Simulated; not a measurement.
# SrLaNiO4 (I4mm): melt, quench and glass

What does a liquid and a glass of the formula of SrLaNiO4 (I4mm) look like? Random packing, a short run at 3794 K, a quench and a relaxation.

All numbers below are computed with an electronic-structure code (DFT PBE, scalar-relativistic, plane waves, PAW).

## Step 1: The structure to begin with

The cell holds 14 atoms (La2Ni2O8Sr2): a = 5.958 Å, b = 5.958 Å, c = 5.958 Å, α = 90.00°, β = 90.00°, γ = 90.00°.

Structure file:

```
CELL_PARAMETERS angstrom
5.95792 0.00000 0.00000
0.00000 5.95792 0.00000
0.00000 0.00000 5.95792
ATOMIC_POSITIONS crystal
La 0.19340 0.17029 0.51107
La 0.75754 0.38684 0.29772
Ni 0.46401 0.94420 0.83633
Ni 0.08184 0.24063 0.95234
O 0.45843 0.45021 0.53818
O 0.99806 0.64112 0.47490
O 0.14415 0.60257 0.95261
O 0.84430 0.98082 0.99405
O 0.34611 0.22666 0.12896
O 0.81771 0.38625 0.89485
O 0.70477 0.10897 0.53602
O 0.58901 0.64758 0.19329
Sr 0.25177 0.75391 0.25705
Sr 0.74459 0.65014 0.69339
```

The host was relaxed before at PBE: a = 3.869 Å, b = 3.869 Å, c = 12.285 Å, α = 90.00°, β = 90.00°, γ = 90.00° (conventional cell), 13.136 Å³/atom.

## Step 2: Relaxing the overlaps of the random packing

Contents of input.yaml:

```yaml
crystal:
  lattice:
    - [5.9579158852, 0.0, 0.0]
    - [0.0, 5.9579158852, 0.0]
    - [0.0, 0.0, 5.9579158852]
  atoms:
    - { symbol: La, position: [0.1933968035, 0.1702943267, 0.5110688083] }
    - { symbol: La, position: [0.7575431063, 0.38683534, 0.2977150209] }
    - { symbol: Ni, position: [0.4640056695, 0.94419528, 0.8363252958] }
    - { symbol: Ni, position: [0.0818418062, 0.2406281892, 0.9523360287] }
    - { symbol: O, position: [0.4584313814, 0.45021222, 0.5381763487] }
    - { symbol: O, position: [0.9980628398, 0.6411160886, 0.4749022234] }
    - { symbol: O, position: [0.1441478326, 0.6025693418, 0.9526094638] }
    - { symbol: O, position: [0.844302992, 0.9808197574, 0.9940474064] }
    - { symbol: O, position: [0.3461089683, 0.2266593258, 0.1289572433] }
    - { symbol: O, position: [0.8177106337, 0.3862461241, 0.8948450653] }
    - { symbol: O, position: [0.7047682606, 0.1089676556, 0.5360154899] }
    - { symbol: O, position: [0.5890097535, 0.6475761083, 0.1932923286] }
    - { symbol: Sr, position: [0.251766192, 0.7539088566, 0.2570506383] }
    - { symbol: Sr, position: [0.7445874089, 0.6501404362, 0.6933890835] }
basis:
  ecutwfc: 420
kpoints:
  mp_grid: { grid: [1, 1, 1] }
hamiltonian:
  xc: pbe
scf:
  occupations: { method: gaussian, width: 0.1 }
  convergence: { dr2_threshold: 0.0001 }
output:
  forces: true
  stress: false
  eigenvalues: true
relax:
  adjacent_minimum: "off"
  f_tol: 0.3
  max_steps: 10
```

Started as:

```console
> dft run input.yaml --threads 8 --pin off --max-ram 14336MiB --backend cpu --events-out ev --progress --plain --runs-dir out
```

The program printed:

```text
Warning: scf.convergence.dr2_threshold = 1e-4 eV is looser than this run's default, which is 1e-7 eV or tighter. The error in the forces grows as the threshold's square root, so leave the key out unless less accurate forces are enough
Warning: RAYON_NUM_THREADS=8 ignored (pool sized by the plan → 8); use --threads N
Engine: dft, x86_64-unknown-linux-gnu
Pseudopotentials: kind: paw
Pseudopotential: La, paw, valence charge 11, recommended cutoff 420 eV (normal), La.paw
Pseudopotential: Ni, paw, valence charge 18, recommended cutoff 420 eV (normal), Ni.paw
Pseudopotential: O, paw, valence charge 6, recommended cutoff 420 eV (normal), O.paw
Pseudopotential: Sr, paw, valence charge 10, recommended cutoff 420 eV (normal), Sr.paw
Functional definition: PBE
  parameter kappa = 0.804
  parameter beta = 0.06672455060314922
  exchange = pbe_x(kappa = kappa, mu = beta*pi^2/3)
  correlation = pbe_c(beta = beta)
Crystal: 14 atoms, lattice volume = 211.487 Å³
Basis set: ecut = 420 eV, 4139 PW (Γ), exchange–correlation on 80×80×80 points (8 copies of the dense FFT grid, shifted against one another)
Bands: 77, of which v1, the nominal top of the filled ones, is band 63 counted from 1 (62 counted from 0)
Symmetry: 1 space group operations
Space group: P1 (ITA 1), of the structure as read, at distance tolerance 6.0e-5 Å
k-points: 1
Non-local potential: La, projectors of the file, l = 0: 3, l = 1: 2, l = 2: 2, l = 3: 3
Non-local potential: Ni, projectors of the file, l = 0: 3, l = 1: 2, l = 2: 3, l = 3: 1
Non-local potential: O, projectors of the file, l = 0: 2, l = 1: 2, l = 2: 1
Non-local potential: Sr, projectors of the file, l = 0: 3, l = 1: 2, l = 2: 2
PAW form: soft (Blöchl's): semilocal exchange-correlation on the pseudo side does not see the compensation charge
PAW one-centre angular grid: La, 590 points (default); XC on 64 Gauss nodes
PAW one-centre angular grid: Ni, 590 points (default); XC on 64 Gauss nodes
PAW one-centre angular grid: O, 110 points (default); XC on 64 Gauss nodes
PAW one-centre angular grid: Sr, 110 points (default); XC on 64 Gauss nodes
Initial density: superposition of atomic densities (neutral atoms: chi_scale 0, normalization atom), corrected by the library's trained network
Initial wavefunctions: pseudopotential atomic-orbital guess
Functional: x = pbe(κ = 0.804, μ = 0.2195149727645171), c = pbe(β = 0.06672455060314922)
SCF iter   1: F=—  HF=-35799.775158 eV  |F-HF|=—  |Δ(HF+E_count)|=         —  Δρ=4.77e-2  dr2=5.59e0  ethr=1.77e-3  ⟨swp⟩=9.0  Hψ=366  notcnv=0
preconditioner: auto → LDOS  [insulator: Δε(μ)=0.119 eV  Ē_g=9.322 eV  σ=0.100 eV  W_gap=0.60  n_scr=56 (ndim 8)  ℏωp=25.8 eV  f_vac=0.032  D(μ)=15.86/eV (n_scr^D=178)  ε∞_Penn≈8.7  β→1.0]
SCF iter   2: F=—  HF=-35799.413773 eV  |F-HF|=—  |Δ(HF+E_count)|=   3.61e-1  Δρ=4.77e-2  dr2=3.83e0  ethr=1.77e-3  ⟨swp⟩=4.0  Hψ=159  notcnv=0  defer=3
SCF iter   3: F=—  HF=-35799.477815 eV  |F-HF|=—  |Δ(HF+E_count)|=   6.40e-2  Δρ=1.53e-2  dr2=2.71e-1  ethr=1.77e-3  ⟨swp⟩=2.0  Hψ=83  notcnv=0  defer=3
SCF iter   4: F=—  HF=-35799.477026 eV  |F-HF|=—  |Δ(HF+E_count)|=   7.89e-4  Δρ=7.94e-3  dr2=1.68e-1  ethr=2.15e-4  ⟨swp⟩=2.0  Hψ=155  notcnv=0  defer=3
SCF iter   5: F=—  HF=-35799.477132 eV  |F-HF|=—  |Δ(HF+E_count)|=   1.05e-4  Δρ=5.21e-3  dr2=6.16e-2  ethr=1.34e-4  ⟨swp⟩=1.0  Hψ=74  notcnv=0  defer=3
SCF iter   6: F=—  HF=-35799.477432 eV  |F-HF|=—  |Δ(HF+E_count)|=   3.00e-4  Δρ=4.73e-3  dr2=3.73e-2  ethr=4.89e-5  ⟨swp⟩=1.0  Hψ=74  notcnv=0  defer=3
SCF iter   7: F=—  HF=-35799.476325 eV  |F-HF|=—  |Δ(HF+E_count)|=   1.11e-3  Δρ=2.03e-3  dr2=9.31e-3  ethr=2.96e-5  ⟨swp⟩=1.0  Hψ=74  notcnv=0  defer=3
SCF iter   8: F=—  HF=-35799.476396 eV  |F-HF|=—  |Δ(HF+E_count)|=   7.11e-5  Δρ=2.11e-3  dr2=9.51e-3  ethr=7.39e-6  ⟨swp⟩=1.0  Hψ=74  notcnv=0  defer=3
SCF iter   9: F=—  HF=-35799.476170 eV  |F-HF|=—  |Δ(HF+E_count)|=   2.26e-4  Δρ=9.41e-4  dr2=1.81e-3  ethr=7.39e-6  ⟨swp⟩=1.0  Hψ=74  notcnv=0  defer=3
SCF iter  10: F=—  HF=-35799.476179 eV  |F-HF|=—  |Δ(HF+E_count)|=   9.43e-6  Δρ=6.37e-4  dr2=8.61e-4  ethr=1.44e-6  ⟨swp⟩=1.0  Hψ=74  notcnv=0  defer=3
SCF iter  11: F=—  HF=-35799.476174 eV  |F-HF|=—  |Δ(HF+E_count)|=   5.62e-6  Δρ=3.18e-4  dr2=2.19e-4  ethr=6.84e-7  ⟨swp⟩=1.0  Hψ=74  notcnv=0  defer=3
SCF iter  12: F=—  HF=-35799.476172 eV  |F-HF|=—  |Δ(HF+E_count)|=   1.79e-6  Δρ=2.42e-4  dr2=1.18e-4  ethr=1.74e-7  ⟨swp⟩=1.0  Hψ=74  notcnv=0  defer=3
SCF iter  13: F=-35799.476149 eV  HF=-35799.476167 eV  |F-HF|=1.81e-5  |Δ(HF+E_count)|=   4.99e-6  Δρ=1.05e-4  dr2=2.36e-5  ethr=7.94e-8  ⟨swp⟩=11.0  Hψ=349  notcnv=0
SCF 1 converged in 13 iterations: F = -35799.476149 eV  dr2 = 2.36e-5
relax step   1: F+E_penalty+E_count = -35799.47614874 eV  Δ(F+E_penalty+E_count) = +0.000e0 eV  max|allowed force component| = 4.847e0 eV/Å  Δτ_max = 0.0000 Å  (13 SCF iters, accepted)
[... 17 lines left out ...]
relax step   2: F+E_penalty+E_count = -35803.63026066 eV  Δ(F+E_penalty+E_count) = -4.154e0 eV  max|allowed force component| = 2.737e0 eV/Å  Δτ_max = 0.1922 Å  (13 SCF iters, accepted)
[... 33 lines left out ...]
relax step   4: F+E_penalty+E_count = -35809.38828601 eV  Δ(F+E_penalty+E_count) = -2.450e0 eV  max|allowed force component| = 2.582e0 eV/Å  Δτ_max = 0.1956 Å  (14 SCF iters, accepted)
[... 1 line left out ...]
relax step   6: F+E_penalty+E_count = -35812.17634688 eV  Δ(F+E_penalty+E_count) = -1.127e0 eV  max|allowed force component| = 1.488e0 eV/Å  Δτ_max = 0.1962 Å  (11 SCF iters, accepted)
[... 1 line left out ...]
relax step   8: F+E_penalty+E_count = -35813.62109215 eV  Δ(F+E_penalty+E_count) = -6.015e-1 eV  max|allowed force component| = 6.699e-1 eV/Å  Δτ_max = 0.1949 Å  (10 SCF iters, accepted)
[... 21 lines left out ...]
relax step  10: F+E_penalty+E_count = -35813.95872210 eV  Δ(F+E_penalty+E_count) = -1.626e-1 eV  max|allowed force component| = 3.972e-1 eV/Å  Δτ_max = 0.1541 Å  (6 SCF iters, accepted)
Step failed. What follows is not a result of the run: it is the report of the last solve that finished, which converged after 6 SCF iterations.
Free energy (F): -35813.958722 eV
Harris-Foulkes:  -35813.958772 eV  (|F-HF|=4.95e-5)
Internal energy: -35813.945396 eV  (E = F + TS)
E sigma→0 (E₀):  -35813.952059 eV
Entropy (-TS):   -0.013326 eV (-0.952 meV/atom)
Fermi energy:    8.928369 eV
--- Per-component energies (eV) ---
  E_band       = -1081.759272
  E_kinetic    = 2853.999549
  E_local      = -16606.298377  (includes V_loc(G=0)·N_el)
  E_nonlocal   = 2255.049278
  E_hartree    = 6776.069658
  E_xc         = -1392.312118
  E_vxc        = -1600.343058  (∫ρ·V_xc dr)
  E_paw        = -20742.349993  (= ΣΔE_a)
  E_vpaw       = -1536.239232  (= ΣTr[D̂ρ^β])
  E_aug_tail   = 0.020234  (compensation charges beyond the density's cutoff)
  E_ewald      = -8958.123628
  E_smearing   = -0.013326  (= −TS)
  E_closure    = -0.000000  (closes the sum)
  Σ components = -35813.958722   (vs F -35813.958722, Δ=0.00e0)
--- Forces (eV/Å), atoms counted from 1 ---
  atom   1  La     0.09070784     0.28055789    -0.20900067
  atom   2  La     0.13402294    -0.03865025    -0.18145288
  atom   3  Ni     0.28622369    -0.10556193    -0.14162241
  atom   4  Ni    -0.01133379     0.08467002    -0.11709242
  atom   5  O      0.13206505    -0.16822201    -0.02884137
  atom   6  O     -0.24178686    -0.18910909    -0.04859129
  atom   7  O     -0.13319331    -0.03435879     0.03511236
  atom   8  O     -0.08287227     0.05644640     0.05851157
  atom   9  O      0.03340026     0.11387039     0.17850922
  atom  10  O     -0.07227855    -0.02942419     0.36335802
  atom  11  O     -0.39705807    -0.17213002     0.09003848
  atom  12  O      0.07498865     0.34221236    -0.26280920
  atom  13  Sr     0.07936261    -0.18441439     0.25885738
  atom  14  Sr     0.10968878     0.05451968    -0.01094018
  max |Σ_I F_I| component: 1.60e-2 eV/Å
--- Band table (eV) ---
[... 1 line left out ...]
End of that report.
Error: geometry relaxation did not converge after 10 steps: max|allowed force component| = 3.97e-1 eV/Å (threshold 3.0e-1). Raise `relax.max_steps` over both its present limit and 10, loosen `relax.f_tol`, or start from a geometry closer to equilibrium. Where this run's directory can be resumed (`checkpoint.write`), a resume goes on for up to `relax.max_steps` more
```

Wall time 8.1 s (8 threads of Intel Xeon Platinum 8488C (Sapphire Rapids), shared host); peak memory 0.47 GiB.

Relaxation path:

| step | energy from step 1 (eV/cell) | largest force component (eV/Å) |
| --- | --- | --- |
| 1 | 0.0000 | 4.8469 |
| 2 | -4.1541 | 2.7373 |
| 3 | -7.4619 | 3.0515 |
| 4 | -9.9121 | 2.5820 |
| 5 | -11.5729 | 1.7574 |
| 6 | -12.7002 | 1.4882 |
| 7 | -13.5434 | 1.3011 |
| 8 | -14.1449 | 0.6699 |
| 9 | -14.3200 | 0.6735 |
| 10 | -14.4826 | 0.3972 |

Step 1 is the start. After 10 steps the program gave up without meeting its thresholds.

Largest move: Ni3, 1.15 Å.

## Step 3: The hot run at 3794 K

Contents of input.yaml:

```yaml
crystal:
  lattice:
    - [5.9579158852, 0.0, 0.0]
    - [0.0, 5.9579158852, 0.0]
    - [0.0, 0.0, 5.9579158852]
  atoms:
    - { symbol: La, position: [0.2123284424, 0.2931701343, 0.5920877481] }
    - { symbol: La, position: [0.6747861295, 0.3926858058, 0.255391991] }
    - { symbol: Ni, position: [0.5864747115, 1.0790420885, 0.9021684937] }
    - { symbol: Ni, position: [0.0796578886, 0.2048661014, 1.0204400527] }
    - { symbol: O, position: [0.4413335218, 0.55824437, 0.5048453281] }
    - { symbol: O, position: [0.9792952959, 0.5316729979, 0.4265496608] }
    - { symbol: O, position: [0.1454589183, 0.4860919583, 0.9169760207] }
    - { symbol: O, position: [0.9064335758, 0.9740503411, 1.0543982361] }
    - { symbol: O, position: [0.3609537364, 0.1498148039, 0.1259332986] }
    - { symbol: O, position: [0.8052466823, 0.298710998, 0.8742255011] }
    - { symbol: O, position: [0.6370153713, 0.0670353539, 0.6014113104] }
    - { symbol: O, position: [0.5638360905, 0.6959017347, 0.0475864389] }
    - { symbol: Sr, position: [0.2245353956, 0.7617734267, 0.2118510943] }
    - { symbol: Sr, position: [0.7783280411, 0.6971088683, 0.7268655824] }
basis:
  ecutwfc: 420
kpoints:
  mp_grid: { grid: [1, 1, 1] }
hamiltonian:
  xc: pbe
scf:
  occupations: { method: gaussian, width: 0.1 }
  convergence: { dr2_threshold: 1.0e-06 }
output:
  forces: true
  stress: true
  eigenvalues: true
md:
  timestep: 2.0
  n_steps: 240
  ensemble: nvt_langevin
  friction: 0.04
  temperature: 3794
  initial_velocities: maxwell_boltzmann
  seed: 372872
```

Started as:

```console
> dft run input.yaml --threads 8 --pin off --max-ram 14336MiB --backend cpu --events-out ev --progress --plain --runs-dir out
```

The program printed, cut to the lines that bear on the results:

```text
Warning: md: disabling space-group detection — thermal motion breaks the input geometry's symmetry, so no spatial operation reduces the k-mesh or symmetrises the density; time reversal is kept, so that k and −k are solved as one point where they differ and the mesh holds both, and exact [...]
Warning: scf.convergence.dr2_threshold = 1e-6 eV is looser than this run's default, which is 1e-7 eV or tighter. The error in the forces grows as the threshold's square root, so leave the key out unless less accurate forces are enough
Warning: output.stress: scf.convergence.dr2_threshold = 1e-6 eV is looser than the 1.4e-9 eV advised for a printed stress (1e-10 eV for each atom of the cell: 14). What an SCF threshold leaves in a stress goes as its square root, and in the free energy as the threshold itself, and one [...]
Warning: RAYON_NUM_THREADS=8 ignored (pool sized by the plan → 8); use --threads N
[...]
md step     7: t =    14.00 fs  T =  2437.0 K  F+E_penalty+E_count = -35810.38408251 eV  E_kin = 4.410018 eV  P_inst = 18.4342 GPa  (12 SCF iters)
[...]
md step    14: t =    28.00 fs  T =  3483.2 K  F+E_penalty+E_count = -35809.42995540 eV  E_kin = 6.303265 eV  P_inst = 18.2732 GPa  (11 SCF iters)
[...]
md step    21: t =    42.00 fs  T =  3677.7 K  F+E_penalty+E_count = -35808.19738626 eV  E_kin = 6.655238 eV  P_inst = 20.7229 GPa  (15 SCF iters)
[...]
md step    28: t =    56.00 fs  T =  3133.4 K  F+E_penalty+E_count = -35807.52886112 eV  E_kin = 5.670357 eV  P_inst = 18.5693 GPa  (12 SCF iters)
md step    29: t =    58.00 fs  T =  3313.1 K  F+E_penalty+E_count = -35807.46483150 eV  E_kin = 5.995506 eV  P_inst = 18.6795 GPa  (10 SCF iters)
md step    30: t =    60.00 fs  T =  2649.9 K  F+E_penalty+E_count = -35807.41969353 eV  E_kin = 4.795298 eV  P_inst = 18.1271 GPa  (11 SCF iters)
```

## Step 4: The output, continued: melt, thermostat set to 3794 K

The log, continued, cut to the lines that bear on the results:

```text
md step    31: t =    62.00 fs  T =  3504.8 K  F+E_penalty+E_count = -35807.49781576 eV  E_kin = 6.342424 eV  P_inst = 18.7575 GPa  (9 SCF iters)
[...]
md step    61: t =   122.00 fs  T =  3359.6 K  F+E_penalty+E_count = -35808.63877385 eV  E_kin = 6.079581 eV  P_inst = 17.1109 GPa  (8 SCF iters)
[...]
md step    91: t =   182.00 fs  T =  4590.5 K  F+E_penalty+E_count = -35811.99932188 eV  E_kin = 8.307186 eV  P_inst = 17.3332 GPa  (12 SCF iters)
[...]
md step   121: t =   242.00 fs  T =  4330.4 K  F+E_penalty+E_count = -35806.41060859 eV  E_kin = 7.836376 eV  P_inst = 24.9152 GPa  (14 SCF iters)
[...]
md step   151: t =   302.00 fs  T =  4321.7 K  F+E_penalty+E_count = -35808.98516193 eV  E_kin = 7.820680 eV  P_inst = 21.9190 GPa  (12 SCF iters)
md step   152: t =   304.00 fs  T =  4315.2 K  F+E_penalty+E_count = -35809.35273444 eV  E_kin = 7.808878 eV  P_inst = 20.3335 GPa  (13 SCF iters)
```

## Step 5: The log goes on: melt, thermostat set to 3794 K

The log, continued, cut to the lines that bear on the results:

```text
md step   153: t =   306.00 fs  T =  5085.2 K  F+E_penalty+E_count = -35809.68993279 eV  E_kin = 9.202312 eV  P_inst = 19.6620 GPa  (13 SCF iters)
[...]
md step   175: t =   350.00 fs  T =  4128.5 K  F+E_penalty+E_count = -35810.96092875 eV  E_kin = 7.471164 eV  P_inst = 17.3556 GPa  (8 SCF iters)
[...]
  atom   7  O      1.93322915    -0.03933709     1.23437059
  atom   8  O     -0.89403460    -2.31795055    -4.18764360
[...]
--- Stress (GPa, compression-positive) ---
       18.804508       5.882064       3.691871
        5.882072      25.890377       5.015619
        3.691878       5.015619      20.454250
  P = ⅓ Tr σ = 21.7164 GPa (217.164 kbar)
--- Band table (eV) ---
[...]
--- MD trajectory: 240 steps, t = 0.0 → 480.0 fs ---
  final state: T = 4974.2 K   F+E_penalty+E_count = -35807.77460881 eV   E_kin = 9.001461 eV
```

Wall time 3 min (8 threads of Intel Xeon Platinum 8488C (Sapphire Rapids), shared host); peak memory 0.48 GiB.

## Step 6: The trajectory

One step in 18; energies are changes from step 0; msd is the mean square displacement from the start, the centre of mass held:

| time (fs) | T (K) | potential energy change (meV/atom) | pressure (GPa) | msd Ni (Å²) | msd O (Å²) | msd Sr (Å²) | msd La (Å²) |
| --- | --- | --- | --- | --- | --- | --- | --- |
| 0.0 | 3523 | 0.0 | 12.7 | 0.000 | 0.000 | 0.000 | 0.000 |
| 36.0 | 3062 | 387.9 | 20.6 | 0.095 | 0.244 | 0.115 | 0.018 |
| 72.0 | 5093 | 342.3 | 21.3 | 0.071 | 0.370 | 0.084 | 0.086 |
| 108.0 | 4107 | 419.6 | 22.7 | 0.060 | 0.545 | 0.036 | 0.062 |
| 144.0 | 2773 | 321.3 | 20.7 | 0.164 | 0.575 | 0.152 | 0.071 |
| 180.0 | 4609 | 129.7 | 17.7 | 0.414 | 0.699 | 0.145 | 0.182 |
| 216.0 | 3044 | 429.0 | 17.6 | 0.770 | 0.616 | 0.103 | 0.361 |
| 252.0 | 4113 | 596.3 | 29.2 | 1.014 | 0.699 | 0.376 | 0.487 |
| 288.0 | 3527 | 488.8 | 30.4 | 1.039 | 1.307 | 0.510 | 0.535 |
| 324.0 | 3154 | 153.9 | 14.3 | 1.011 | 1.568 | 0.387 | 0.484 |
| 360.0 | 3767 | 239.7 | 16.4 | 1.221 | 1.378 | 0.673 | 0.704 |
| 396.0 | 4080 | 508.8 | 17.0 | 1.220 | 0.921 | 1.015 | 0.627 |
| 432.0 | 3787 | 440.2 | 14.9 | 1.633 | 1.570 | 0.935 | 0.697 |
| 468.0 | 3206 | 486.3 | 24.6 | 2.011 | 1.574 | 0.969 | 0.533 |
| 480.0 | 4974 | 441.7 | 26.3 | 1.896 | 1.828 | 1.006 | 0.496 |

time (fs), T (K) and a bar:
```
      0.0       3523 ##########
     20.0       2788 
     42.0       3678 ############
     62.0       3505 ##########
     84.0       3351 ########
    104.0       3154 #####
    126.0       3366 ########
    146.0       3165 #####
    166.0       3933 ################
    188.0       3935 ################
    208.0       3234 ######
    230.0       4218 ####################
    250.0       4539 ########################
    272.0       4258 ####################
    292.0       3542 ##########
    314.0       4001 #################
    334.0       3198 ######
    354.0       3115 ####
    376.0       3578 ###########
    396.0       4080 ##################
    418.0       3657 ############
    438.0       3336 ########
    460.0       3296 #######
    480.0       4974 ##############################
```

Pair distribution over the second half of the run:

| r (Å) | g O–O | g La–O | g Ni–O |
| --- | --- | --- | --- |
| 0.68 | 0.00 | 0.00 | 0.00 |
| 0.84 | 0.00 | 0.00 | 0.00 |
| 1.00 | 0.00 | 0.00 | 0.00 |
| 1.16 | 0.00 | 0.00 | 0.00 |
| 1.32 | 0.00 | 0.00 | 0.00 |
| 1.48 | 0.00 | 0.00 | 0.31 |
| 1.64 | 0.00 | 0.00 | 2.94 |
| 1.80 | 0.06 | 0.09 | 5.86 |
| 1.96 | 0.05 | 1.47 | 2.92 |
| 2.12 | 0.15 | 2.29 | 1.25 |
| 2.28 | 0.30 | 2.82 | 0.29 |
| 2.44 | 0.76 | 2.21 | 0.02 |
| 2.60 | 0.97 | 2.53 | 0.26 |
| 2.76 | 1.30 | 1.21 | 0.40 |
| 2.92 | 1.70 | 1.08 | 0.61 |

First peaks of g(r) that rise above 1 (not always the tallest), and, where a minimum follows, the mean number of second-named atoms round a first-named one up to the next minimum:

| pair | peak (Å) | height | minimum (Å) | neighbours |
| --- | --- | --- | --- | --- |
| La–O | 2.28 | 2.8 | - | - |
| Ni–O | 1.80 | 5.9 | 2.44 | 3.5 |

(Continued in part 2 of 4.)
